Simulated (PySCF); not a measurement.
**From one method to the next for SbSe⁻ (triplet)**

Starting from one script, swap the method and compare what comes out for SbSe⁻ (triplet).

The runs use PySCF 2.14.0; each script names its method and basis.

5 further runs of the same task are left out: 4 for a known fault of the program, 1 that didn't finish.

## Step 1: Starting geometry

SbSe⁻ (triplet): 2 atoms, charge -1, spin multiplicity 3.

Bond lengths: Sb1–Se2 2.580 Å.

## Step 2: Base script

Contents of input.py:

```python
from pyscf import gto, dft

mol = gto.M(
    atom='Sb 0 0 0; Se 0 0 2.58',
    basis='sbkjc',
    ecp={'Sb': 'sbkjc', 'Se': 'sbkjc'},
    charge=-1,
    spin=2,
    verbose=4,
)
mf = dft.UKS(mol, xc='bhandhlyp')
mf.kernel()
mf.dip_moment()
print('orbital energies (hartree):', [e[max(0, n-3):n+3].round(4) for e, n in zip(mf.mo_energy, mol.nelec)])
```

Command:

```
> python input.py
```

Its log is not repeated here.

Base result: E(SCF) = -14.783611 Eh, 10 cycles, ⟨S²⟩ = 2.008.

The bond length is a typed value, not an optimised one. The dipole of an ion depends on the origin. The triplet is typed in the script; nothing here shows that it is the ground state.

## Step 3: Lda,vwn

Edit 1 changes functional: bhandhlyp → lda,vwn.

Changes to input.py since step 2:

```diff
@@ -10,3 +10,3 @@
 )
-mf = dft.UKS(mol, xc='bhandhlyp')
+mf = dft.UKS(mol, xc='lda,vwn')
 mf.kernel()
```

Command:

```
> python input.py
```

What it wrote:

```text
PySCF version 2.14.0

[INPUT] verbose = 4
[INPUT] num. atoms = 2
[INPUT] num. electrons = 12
[INPUT] charge = -1
[INPUT] spin (= nelec alpha-beta = 2S) = 2
[INPUT] symmetry False subgroup None
[INPUT] Mole.unit = angstrom
[INPUT] Symbol           X                Y                Z      unit          X                Y                Z       unit  Magmom
[INPUT]  1 Sb     0.000000000000   0.000000000000   0.000000000000 AA    0.000000000000   0.000000000000   0.000000000000 Bohr   0.0
[INPUT]  2 Se     0.000000000000   0.000000000000   2.580000000000 AA    0.000000000000   0.000000000000   4.875493401378 Bohr   0.0

nuclear repulsion = 6.1532233827907
number of shells = 8
number of NR pGTOs = 40
number of NR cGTOs = 16
basis = sbkjc
ecp = {'Sb': 'sbkjc', 'Se': 'sbkjc'}

******** <class 'pyscf.dft.uks.UKS'> ********
method = UKS
initial guess = minao
damping factor = 0
level_shift factor = 0
DIIS = <class 'pyscf.scf.diis.CDIIS'>
diis_start_cycle = 1
diis_space = 8
diis_damp = 0
SCF conv_tol = 1e-09
SCF conv_tol_grad = None
SCF max_cycles = 50
direct_scf = True
direct_scf_tol = 1e-13
number electrons alpha = 7  beta = 5
XC library pyscf.dft.libxc version 7.0.0
    S. Lehtola, C. Steigemann, M. J.T. Oliveira, and M. A.L. Marques.,  SoftwareX 7, 1–5 (2018)
XC functionals = lda,vwn
    P. A. M. Dirac.,  Math. Proc. Cambridge Philos. Soc. 26, 376 (1930)
    F. Bloch.,  Z. Phys. 57, 545 (1929)
    S. H. Vosko, L. Wilk, and M. Nusair.,  Can. J. Phys. 58, 1200 (1980)
radial grids:
    Treutler-Ahlrichs [JCP 102, 346 (1995); DOI:10.1063/1.469408] (M4) radial grids

becke partition: Becke, JCP 88, 2547 (1988); DOI:10.1063/1.454033
pruning grids: <function nwchem_prune>
grids dens level: 3
symmetrized grids: False
atomic radii adjust function: <function treutler_atomic_radii_adjust>
small_rho_cutoff = 0
Set gradient conv threshold to 3.16228e-05
tot grids = 42384
init E= -14.4095239407066
[... the frontier-level lines of each cycle are left out ...]

cycle= 1 E= -14.814186692045  delta_E= -0.405  |g|= 0.11  |ddm|= 1.85
cycle= 2 E= -14.7378560665464  delta_E= 0.0763  |g|= 0.261  |ddm|= 0.618
cycle= 3 E= -14.8154524607176  delta_E= -0.0776  |g|= 0.0923  |ddm|= 0.603
cycle= 4 E= -14.8254084395191  delta_E= -0.00996  |g|= 0.0196  |ddm|= 0.129
cycle= 5 E= -14.8258565336516  delta_E= -0.000448  |g|= 0.00197  |ddm|= 0.0305
cycle= 6 E= -14.825861770547  delta_E= -5.24e-06  |g|= 0.000183  |ddm|= 0.00441
cycle= 7 E= -14.8258618158566  delta_E= -4.53e-08  |g|= 2.4e-05  |ddm|= 0.000422
cycle= 8 E= -14.8258618166557  delta_E= -7.99e-10  |g|= 9.6e-06  |ddm|= 6.81e-05
Extra cycle  E= -14.8258618148951  delta_E= 1.76e-09  |g|= 3.94e-05  |ddm|= 7.78e-05
converged SCF energy = -14.8258618148951  <S^2> = 2.0016626  2S+1 = 3.0011082

WARN: System has nonzero charge -1; the dipole moment is origin-dependent.
Location of origin: [0. 0. 0.]

Dipole moment(X, Y, Z, Debye):  0.00000,  0.00000, -6.96621
orbital energies (hartree): [array([-0.0462,  0.0219,  0.0219,  0.0997,  0.2815,  0.2841]), array([-0.0627, -0.0252, -0.0252,  0.0517,  0.0517,  0.1138])]
```

Wall time 1.1 s (1 thread, shared host).

Result: E(SCF) = -14.825862 Eh, 8 cycles, ⟨S²⟩ = 2.002.

## Step 4: MP2 (UHF)

Edit 2 changes step after the SCF: none → mp2; SCF type: UKS → UHF; functional: bhandhlyp → none (Hartree–Fock).

Changes to input.py since step 2:

```diff
@@ -1,2 +1,2 @@
-from pyscf import gto, dft
+from pyscf import gto, scf, mp
 
@@ -10,4 +10,5 @@
 )
-mf = dft.UKS(mol, xc='bhandhlyp')
+mf = scf.UHF(mol)
 mf.kernel()
+mp.MP2(mf).kernel()
 mf.dip_moment()
```

Command:

```
> python input.py
```

What it wrote:

```text
[... 20 set-up lines left out, the same as in an earlier log ...]
******** <class 'pyscf.scf.uhf.UHF'> ********
method = UHF
[... 14 set-up lines left out, the same as in an earlier log ...]
init E= -13.737105191171
[... the frontier-level lines of each cycle are left out ...]

cycle= 1 E= -14.471306775807  delta_E= -0.734  |g|= 0.123  |ddm|= 1.72
cycle= 2 E= -14.4845075566631  delta_E= -0.0132  |g|= 0.0708  |ddm|= 0.361
cycle= 3 E= -14.4908072005662  delta_E= -0.0063  |g|= 0.0185  |ddm|= 0.133
cycle= 4 E= -14.4920634715702  delta_E= -0.00126  |g|= 0.00926  |ddm|= 0.081
cycle= 5 E= -14.4926816654433  delta_E= -0.000618  |g|= 0.00581  |ddm|= 0.0621
cycle= 6 E= -14.4930173490436  delta_E= -0.000336  |g|= 0.00351  |ddm|= 0.0528
cycle= 7 E= -14.4931709511312  delta_E= -0.000154  |g|= 0.0017  |ddm|= 0.0545
cycle= 8 E= -14.4931964762108  delta_E= -2.55e-05  |g|= 0.00095  |ddm|= 0.0177
cycle= 9 E= -14.4932075694586  delta_E= -1.11e-05  |g|= 0.000383  |ddm|= 0.0199
cycle= 10 E= -14.4932081719043  delta_E= -6.02e-07  |g|= 8.83e-05  |ddm|= 0.00324
cycle= 11 E= -14.4932082311526  delta_E= -5.92e-08  |g|= 2.6e-05  |ddm|= 0.00123
cycle= 12 E= -14.4932082341581  delta_E= -3.01e-09  |g|= 3.75e-06  |ddm|= 0.00027
cycle= 13 E= -14.4932082342365  delta_E= -7.85e-11  |g|= 6.61e-07  |ddm|= 5.04e-05
Extra cycle  E= -14.4932082342374  delta_E= -9.13e-13  |g|= 2.95e-07  |ddm|= 2.35e-06
converged SCF energy = -14.4932082342374  <S^2> = 2.0368042  2S+1 = 3.0244366

******** <class 'pyscf.mp.ump2.UMP2'> ********
nocc = (np.int64(7), np.int64(5)), nmo = (16, 16)
E(UMP2) = -14.5476243534193  E_corr = -0.0544161191818738
E(SCS-UMP2) = -14.5467464632028  E_corr = -0.0535382289654036
E_corr(same-spin) = -0.0135705162148212
E_corr(oppo-spin) = -0.0408456029670527

WARN: System has nonzero charge -1; the dipole moment is origin-dependent.
Location of origin: [0. 0. 0.]

Dipole moment(X, Y, Z, Debye): -0.00000,  0.00000, -9.19136
orbital energies (hartree): [array([-0.164 , -0.0931, -0.0931,  0.2233,  0.3969,  0.3969]), array([-0.1478, -0.1088, -0.1088,  0.1886,  0.1886,  0.242 ])]
```

Wall time 0.89 s (1 thread, shared host).

Result: E(SCF) = -14.493208 Eh, 13 cycles, E(MP2) − E(SCF) = -0.05442 Eh, ⟨S²⟩ = 2.037.

## Step 5: Scan

Edit 3 changes functional: bhandhlyp → scan.

Changes to input.py since step 2:

```diff
@@ -10,3 +10,3 @@
 )
-mf = dft.UKS(mol, xc='bhandhlyp')
+mf = dft.UKS(mol, xc='scan')
 mf.kernel()
```

Command:

```
> python input.py
```

What it wrote:

```text
[... 37 set-up lines left out, the same as in an earlier log ...]
XC functionals = scan
    J. Sun, A. Ruzsinszky, and J. P. Perdew.,  Phys. Rev. Lett. 115, 036402 (2015)
    J. Sun, A. Ruzsinszky, and J. P. Perdew.,  Phys. Rev. Lett. 115, 036402 (2015)
[... 11 set-up lines left out, the same as in an earlier log ...]
init E= -14.4690980688072
[... the frontier-level lines of each cycle are left out ...]

cycle= 1 E= -14.879611369031  delta_E= -0.411  |g|= 0.0546  |ddm|= 1.69
cycle= 2 E= -14.8659666717425  delta_E= 0.0136  |g|= 0.118  |ddm|= 0.347
cycle= 3 E= -14.8833538875853  delta_E= -0.0174  |g|= 0.0304  |ddm|= 0.262
cycle= 4 E= -14.884413352951  delta_E= -0.00106  |g|= 0.00347  |ddm|= 0.0529
cycle= 5 E= -14.8844341008045  delta_E= -2.07e-05  |g|= 0.00091  |ddm|= 0.0109
cycle= 6 E= -14.8844357245425  delta_E= -1.62e-06  |g|= 0.000415  |ddm|= 0.00341
cycle= 7 E= -14.8844360798924  delta_E= -3.55e-07  |g|= 5.94e-05  |ddm|= 0.00177
cycle= 8 E= -14.8844360949197  delta_E= -1.5e-08  |g|= 1.36e-05  |ddm|= 0.000474
cycle= 9 E= -14.8844360954723  delta_E= -5.53e-10  |g|= 1.92e-06  |ddm|= 8.98e-05
Extra cycle  E= -14.8844360954679  delta_E= 4.41e-12  |g|= 3.1e-06  |ddm|= 9.23e-06
converged SCF energy = -14.8844360954679  <S^2> = 2.0025102  2S+1 = 3.001673

WARN: System has nonzero charge -1; the dipole moment is origin-dependent.
Location of origin: [0. 0. 0.]

Dipole moment(X, Y, Z, Debye): -0.00000, -0.00000, -7.41374
orbital energies (hartree): [array([-0.0531,  0.0136,  0.0136,  0.11  ,  0.311 ,  0.3113]), array([-0.0646, -0.0219, -0.0219,  0.0647,  0.0647,  0.134 ])]
```

Run time: 1.9 s. Hardware: 1 thread, shared host.

Result: E(SCF) = -14.884436 Eh, 9 cycles, ⟨S²⟩ = 2.003.

## Step 6: CASSCF (ROHF)

Edit 4 changes step after the SCF: none → casscf; SCF type: UKS → ROHF; functional: bhandhlyp → none (Hartree–Fock); active space: none → 4 electrons in 4 orbitals.

Contents of input.py:

```python
from pyscf import gto, scf, mcscf

mol = gto.M(
    atom='Sb 0 0 0; Se 0 0 2.58',
    basis='sbkjc',
    ecp={'Sb': 'sbkjc', 'Se': 'sbkjc'},
    charge=-1,
    spin=2,
    verbose=4,
)
mf = scf.ROHF(mol)
mf.kernel()
mc = mcscf.CASSCF(mf, 4, 4)
mc.kernel()
mc.analyze()
mf.dip_moment()
print('orbital energies (hartree):', mf.mo_energy[..., max(0, mol.nelec[1]-3):mol.nelec[0]+3].round(4))
```

Command:

```
> python input.py
```

What it wrote:

```text
[... 20 set-up lines left out, the same as in an earlier log ...]
******** <class 'pyscf.scf.rohf.ROHF'> ********
method = ROHF
[... 12 set-up lines left out, the same as in an earlier log ...]
num. doubly occ = 5  num. singly occ = 2
[... 1 set-up line left out, the same as in an earlier log ...]
init E= -13.737105191171
  HOMO = -0.0647028038754378  LUMO = 0.0634554822638078  gap/eV = 3.48736
cycle= 1 E= -14.471306775807  delta_E= -0.734  |g|= 0.163  |ddm|= 1.72
  HOMO = 0.0381969846718192  LUMO = 0.232576275212498  gap/eV = 5.28933
cycle= 2 E= -14.4735663009635  delta_E= -0.00226  |g|= 0.129  |ddm|= 0.388
  HOMO = 0.0490966459515245  LUMO = 0.230826378720136  gap/eV = 4.94512
cycle= 3 E= -14.4875511558266  delta_E= -0.014  |g|= 0.0409  |ddm|= 0.227
  HOMO = 0.04222777097884  LUMO = 0.228288942162511  gap/eV = 5.06298
cycle= 4 E= -14.4891603581666  delta_E= -0.00161  |g|= 0.0191  |ddm|= 0.0767
  HOMO = 0.0434774461278851  LUMO = 0.230751607577432  gap/eV = 5.09599
cycle= 5 E= -14.4900131540425  delta_E= -0.000853  |g|= 0.00899  |ddm|= 0.084
  HOMO = 0.0409886446745538  LUMO = 0.230780852863449  gap/eV = 5.16451
cycle= 6 E= -14.4901582488545  delta_E= -0.000145  |g|= 0.00107  |ddm|= 0.0424
  HOMO = 0.0414817515559382  LUMO = 0.230923182638104  gap/eV = 5.15496
cycle= 7 E= -14.4901607126245  delta_E= -2.46e-06  |g|= 0.000138  |ddm|= 0.00559
  HOMO = 0.0414186397717921  LUMO = 0.230931496351682  gap/eV = 5.15691
cycle= 8 E= -14.4901607337786  delta_E= -2.12e-08  |g|= 3.78e-05  |ddm|= 0.000655
  HOMO = 0.0414311565971209  LUMO = 0.230929944160996  gap/eV = 5.15652
cycle= 9 E= -14.4901607375708  delta_E= -3.79e-09  |g|= 5.95e-06  |ddm|= 0.000292
  HOMO = 0.0414318897661382  LUMO = 0.230930991689146  gap/eV = 5.15653
cycle= 10 E= -14.4901607376851  delta_E= -1.14e-10  |g|= 7.4e-07  |ddm|= 4.55e-05
  HOMO = 0.0414320650190895  LUMO = 0.230930877117565  gap/eV = 5.15653
Extra cycle  E= -14.490160737686  delta_E= -9.7e-13  |g|= 2.83e-07  |ddm|= 2.25e-06
converged SCF energy = -14.490160737686

******** <class 'pyscf.mcscf.mc1step.CASSCF'> ********
CAS (3e+1e, 4o), ncore = 4, nvir = 8
max_cycle_macro = 50
max_cycle_micro = 4
conv_tol = 1e-07
conv_tol_grad = None
orbital rotation max_stepsize = 0.02
orbital rotation threshold for CI restart = 0.01
augmented hessian ah_max_cycle = 30
augmented hessian ah_conv_tol = 1e-12
augmented hessian ah_linear dependence = 1e-14
augmented hessian ah_level shift = 1e-08
augmented hessian ah_start_tol = 2.5
augmented hessian ah_start_cycle = 3
augmented hessian ah_grad_trust_region = 3
kf_trust_region = 3
kf_interval = 4
ci_response_space = 4
ci_grad_trust_region = 3
with_dep4 0
natorb = False
canonicalization = True
sorting_mo_energy = False
ao2mo_level = 2
internal_rotation = False
******** <class 'pyscf.fci.direct_spin1.FCISolver'> ********
max. cycles = 50
conv_tol = 1e-08
davidson only = False
linear dependence = 1e-12
level shift = 0.001
max iter space = 12
nroots = 1
pspace_size = 400
spin = None
CASCI E = -14.4903053774227  S^2 = 2.0000000
Set conv_tol_grad to 0.000316228
macro iter   1 ( 21 JK    4 micro), CASSCF E = -14.4905038492666  dE = -1.98471844e-04  S^2 = 2.0000000
               |grad[o]|=0.000406  |grad[c]|=0.00108  |ddm|=0.00142  |maxRot[o]|= 0.31
macro iter   2 ( 15 JK    4 micro), CASSCF E = -14.4905138606426  dE = -1.00113760e-05  S^2 = 2.0000000
               |grad[o]|=0.000393  |grad[c]|=0.00193  |ddm|=0.00163  |maxRot[o]|=0.0747
macro iter   3 ( 12 JK    2 micro), CASSCF E = -14.4905241481190  dE = -1.02874764e-05  S^2 = 2.0000000
               |grad[o]|=9.27e-05  |grad[c]|=0.00102  |ddm|=0.00456  |maxRot[o]|=0.0333
macro iter   4 (  6 JK    1 micro), CASSCF E = -14.4905559207344  dE = -3.17726154e-05  S^2 = 2.0000000
               |grad[o]|=0.000976  |grad[c]|=0.00254  |ddm|=0.00499  |maxRot[o]|=0.0461
macro iter   5 ( 21 JK    4 micro), CASSCF E = -14.4913684803416  dE = -8.12559607e-04  S^2 = 2.0000000
               |grad[o]|=0.00271  |grad[c]|=0.026  |ddm|=0.0195  |maxRot[o]|=0.134
macro iter   6 ( 21 JK    4 micro), CASSCF E = -14.4934736484507  dE = -2.10516811e-03  S^2 = 2.0000000
               |grad[o]|=0.00631  |grad[c]|=0.0303  |ddm|=0.0379  |maxRot[o]|=0.159
macro iter   7 ( 21 JK    4 micro), CASSCF E = -14.4961922141694  dE = -2.71856572e-03  S^2 = 2.0000000
               |grad[o]|=0.0115  |grad[c]|=0.0284  |ddm|=0.0437  |maxRot[o]|=0.159
macro iter   8 ( 21 JK    4 micro), CASSCF E = -14.4987097695532  dE = -2.51755538e-03  S^2 = 2.0000000
               |grad[o]|=0.0136  |grad[c]|=0.0267  |ddm|=0.0412  |maxRot[o]|=0.159
macro iter   9 ( 21 JK    4 micro), CASSCF E = -14.5010878939999  dE = -2.37812445e-03  S^2 = 2.0000000
               |grad[o]|=0.0129  |grad[c]|=0.0263  |ddm|=0.0352  |maxRot[o]|=0.159
macro iter  10 ( 18 JK    4 micro), CASSCF E = -14.5041563431008  dE = -3.06844910e-03  S^2 = 2.0000000
               |grad[o]|=0.0108  |grad[c]|=0.0141  |ddm|=0.0124  |maxRot[o]|=0.221
macro iter  11 ( 21 JK    4 micro), CASSCF E = -14.5058480259368  dE = -1.69168284e-03  S^2 = 2.0000000
               |grad[o]|=0.00833  |grad[c]|=0.00533  |ddm|=0.0114  |maxRot[o]|=0.159
macro iter  12 ( 21 JK    4 micro), CASSCF E = -14.5068705166360  dE = -1.02249070e-03  S^2 = 2.0000000
               |grad[o]|=0.00556  |grad[c]|=0.00563  |ddm|=0.0141  |maxRot[o]|=0.159
macro iter  13 ( 15 JK    4 micro), CASSCF E = -14.5071193514624  dE = -2.48834826e-04  S^2 = 2.0000000
               |grad[o]|=0.00325  |grad[c]|=0.00374  |ddm|=0.0151  |maxRot[o]|=0.0806
macro iter  14 ( 11 JK    4 micro), CASSCF E = -14.5071867791039  dE = -6.74276414e-05  S^2 = 2.0000000
               |grad[o]|=0.00184  |grad[c]|=0.000861  |ddm|=0.00622  |maxRot[o]|=0.0434
macro iter  15 (  9 JK    3 micro), CASSCF E = -14.5071926596948  dE = -5.88059095e-06  S^2 = 2.0000000
               |grad[o]|=0.000464  |grad[c]|=0.00016  |ddm|=0.00274  |maxRot[o]|=0.0171
macro iter  16 (  3 JK    1 micro), CASSCF E = -14.5071927477084  dE = -8.80135627e-08  S^2 = 2.0000000
               |grad[o]|=6.98e-05  |grad[c]|=8.05e-05  |ddm|=0.000231  |maxRot[o]|=0.00148
1-step CASSCF converged in  16 macro (257 JK  55 micro) steps
CASSCF canonicalization
Density matrix diagonal elements [1.93409594 1.00000044 1.00000129 0.06590232]
CASSCF energy = -14.5071927477084
CASCI E = -14.5071927477084  E(CI) = -2.10725453790442  S^2 = 2.0000000
Natural occ [1.93533696 1.00000001 1.         0.06466303]
Natural orbital (expansion on meta-Lowdin AOs) in CAS space
               #1        #2        #3        #4
0 Sb 5s         -0.01310   0.00005   0.00000   0.18593
0 Sb 6s          0.05671   0.00001  -0.00000   0.02758
0 Sb 5px         0.00040   0.90538  -0.14298  -0.00011
0 Sb 5py         0.00006   0.14298   0.90538  -0.00002
0 Sb 5pz        -0.69004   0.00017   0.00000   0.66563
0 Sb 6px         0.00010   0.21402  -0.03380   0.00002
0 Sb 6py         0.00002   0.03380   0.21402   0.00000
0 Sb 6pz        -0.07364   0.00009  -0.00000   0.08962
1 Se 4s          0.12707  -0.00006  -0.00000  -0.15524
1 Se 5s          0.07242  -0.00000  -0.00000  -0.04938
1 Se 4px         0.00080  -0.31199   0.04927   0.00024
1 Se 4py         0.00013  -0.04927  -0.31199   0.00004
1 Se 4pz         0.69522   0.00002  -0.00000   0.69338
1 Se 5px         0.00023  -0.11318   0.01787  -0.00019
1 Se 5py         0.00004  -0.01787  -0.11318  -0.00003
1 Se 5pz         0.10154   0.00005  -0.00000   0.07906
<mo_coeff-mcscf|mo_coeff-hf>  1      1        0.99372954
<mo_coeff-mcscf|mo_coeff-hf>  2      2        0.98600037
<mo_coeff-mcscf|mo_coeff-hf>  3      5        0.99950678
<mo_coeff-mcscf|mo_coeff-hf>  4      4        0.99950727
<mo_coeff-mcscf|mo_coeff-hf>  5      3       -0.98094143
<mo_coeff-mcscf|mo_coeff-hf>  6      6        0.99978521
<mo_coeff-mcscf|mo_coeff-hf>  7      7        0.99978488
<mo_coeff-mcscf|mo_coeff-hf>  8      8        0.82769710
<mo_coeff-mcscf|mo_coeff-hf>  8      11       0.40593531
<mo_coeff-mcscf|mo_coeff-hf>  9      8       -0.50924975
<mo_coeff-mcscf|mo_coeff-hf>  9      11       0.83330966
<mo_coeff-mcscf|mo_coeff-hf>  10     9        0.41325727
<mo_coeff-mcscf|mo_coeff-hf>  10     10       0.91061139
<mo_coeff-mcscf|mo_coeff-hf>  11     9        0.91061140
<mo_coeff-mcscf|mo_coeff-hf>  11     10      -0.41325728
<mo_coeff-mcscf|mo_coeff-hf>  12     12       0.89658741
<mo_coeff-mcscf|mo_coeff-hf>  13     13       0.60485818
<mo_coeff-mcscf|mo_coeff-hf>  13     14       0.79633073
<mo_coeff-mcscf|mo_coeff-hf>  14     13       0.79633085
<mo_coeff-mcscf|mo_coeff-hf>  14     14      -0.60485828
<mo_coeff-mcscf|mo_coeff-hf>  15     15       0.99992746
<mo_coeff-mcscf|mo_coeff-hf>  16     16       0.99998839
** Largest CI components **
  [alpha occ-orbitals] [beta occ-orbitals]            CI coefficient
  [0 1 2]              [0]                            -0.981139099096
  [1 2 3]              [3]                             0.168932019516
 ** Mulliken pop on meta-lowdin orthogonal AOs  **
 ** Mulliken pop  **
pop of  0 Sb 5s           1.91291
pop of  0 Sb 6s           0.02317
pop of  0 Sb 5px          1.04998
pop of  0 Sb 5py          1.04998
pop of  0 Sb 5pz          1.06895
pop of  0 Sb 6px          0.06233
pop of  0 Sb 6py          0.06233
pop of  0 Sb 6pz          0.01715
pop of  1 Se 4s           1.93610
pop of  1 Se 5s           0.01905
pop of  1 Se 4px          1.73411
pop of  1 Se 4py          1.73410
pop of  1 Se 4pz          0.99956
pop of  1 Se 5px          0.15358
pop of  1 Se 5py          0.15358
pop of  1 Se 5pz          0.02310
 ** Mulliken atomic charges  **
charge of    0Sb =     -0.24681
charge of    1Se =     -0.75319
Mulliken spin population analysis on meta-Lowdin AOs:
 ** Mulliken pop on meta-lowdin orthogonal AOs  **
 ** Mulliken pop  **
pop of  0 Sb 5s           0.00059
pop of  0 Sb 6s          -0.00029
pop of  0 Sb 5px          0.83719
pop of  0 Sb 5py          0.83719
pop of  0 Sb 5pz          0.09220
pop of  0 Sb 6px          0.04678
pop of  0 Sb 6py          0.04678
pop of  0 Sb 6pz          0.00133
pop of  1 Se 4s           0.00396
pop of  1 Se 5s           0.00072
pop of  1 Se 4px          0.09941
pop of  1 Se 4py          0.09941
pop of  1 Se 4pz         -0.08995
pop of  1 Se 5px          0.01308
pop of  1 Se 5py          0.01308
pop of  1 Se 5pz         -0.00150
 ** Mulliken atomic charges  **
charge of    0Sb =      3.13822
charge of    1Se =      5.86178
spop of 0 Sb 5s         0.00059
spop of 0 Sb 6s        -0.00029
spop of 0 Sb 5px        0.83719
spop of 0 Sb 5py        0.83719
spop of 0 Sb 5pz        0.09220
spop of 0 Sb 6px        0.04678
spop of 0 Sb 6py        0.04678
spop of 0 Sb 6pz        0.00133
spop of 1 Se 4s         0.00396
spop of 1 Se 5s         0.00072
spop of 1 Se 4px        0.09941
spop of 1 Se 4py        0.09941
spop of 1 Se 4pz       -0.08995
spop of 1 Se 5px        0.01308
spop of 1 Se 5py        0.01308
spop of 1 Se 5pz       -0.00150
Mulliken atomic spins:
spin of  0Sb =      1.86178
spin of  1Se =      0.13822

WARN: System has nonzero charge -1; the dipole moment is origin-dependent.
Location of origin: [0. 0. 0.]

Dipole moment(X, Y, Z, Debye): -0.00000,  0.00000, -9.29667
orbital energies (hartree): [-0.1553 -0.1311 -0.1311  0.0414  0.0414  0.2309  0.4163  0.4163]
```

Run time: 2.3 s. Hardware: 1 thread, shared host.

Outcome: E(SCF) = -14.490161 Eh, 10 cycles, E(CAS) − E(SCF) = -0.01703 Eh.

Natural occupations of the active orbitals: 1.94, 1.00, 1.00, 0.06. All lie within 0.1 of a whole number.

(Continued in part 2 of 2.)
